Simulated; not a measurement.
## Nb2CN under changes of volume

One of the cells (11.340 Å³/atom); the others are scaled copies at fixed shape and fractional positions:

```xyz
4
Lattice="1.5884 0.9171 5.1900 -1.5884 0.9171 5.1900 0.0000 -1.8341 5.1900" Properties=species:S:1:pos:R:3 pbc="T T T"
Nb    0.0000    0.0000    3.9952
Nb    0.0000    0.0000   11.5747
N     0.0000    0.0000    7.7849
C     0.0000    0.0000    0.0000
```

The cell comes from a database or a generator and needn't be the stable form of this composition.

- Program: an electronic-structure code
- Functional: PBEsol
- Potentials or basis: built-in PAW
- Cutoff: 420 eV (not typed: the program's choice for these potentials)
- k mesh: 10 × 10 × 10
- Occupations: fermi-dirac, width 0.05 eV
- Spin: no spin polarisation

```tsv
volume (Å³/atom)	energy over the lowest point (meV/atom)	pressure (GPa)	largest force (eV/Å)
10.660	3.85	6.3	0.552
10.887	0.00	-0.7	0.387
11.113	?	?	?
11.340	19.62	-12.6	0.090
11.567	41.19	-17.7	0.043
11.794	69.52	-22.2	0.168
12.021	103.91	-26.2	0.283
```

What does the run at 11.113 Å³/atom give?

Energy over the lowest point 5.60 meV/atom; pressure -7.0 GPa; largest force 0.233 eV/Å.

Worked out: A Birch-Murnaghan fit of order 3 (a polynomial in V^(-2/3)) to the other rows has its minimum at 10.86 Å³/atom with B0 = V·E''(V) = 323 GPa and B' = 4.4 at fixed shape and positions, which overstates the stiffness. It gives 5.58 meV/atom at 11.113 Å³/atom, against the run's 5.60, and -dE/dV = -7.0 GPa, against -7.0.

Energies are extrapolated to zero smearing.

Caveats: the PAW data sets come from PBE, with cores solved anew for the run's functional, which leaves a small shift of forces and pressure.

Time and hardware: 7 timed runs behind this (PBEsol single point; inputs of 4 atoms) took 3.4 to 5.2 s of wall time each (median 3.7 s), on one thread of Intel Xeon at 2.3 GHz. Launch command: `dft run input.yaml --threads 1 --pin off --max-ram 3584MiB --backend cpu --events-out ev --progress --plain --runs-dir out`. The hosts were shared, and the program was a development build.
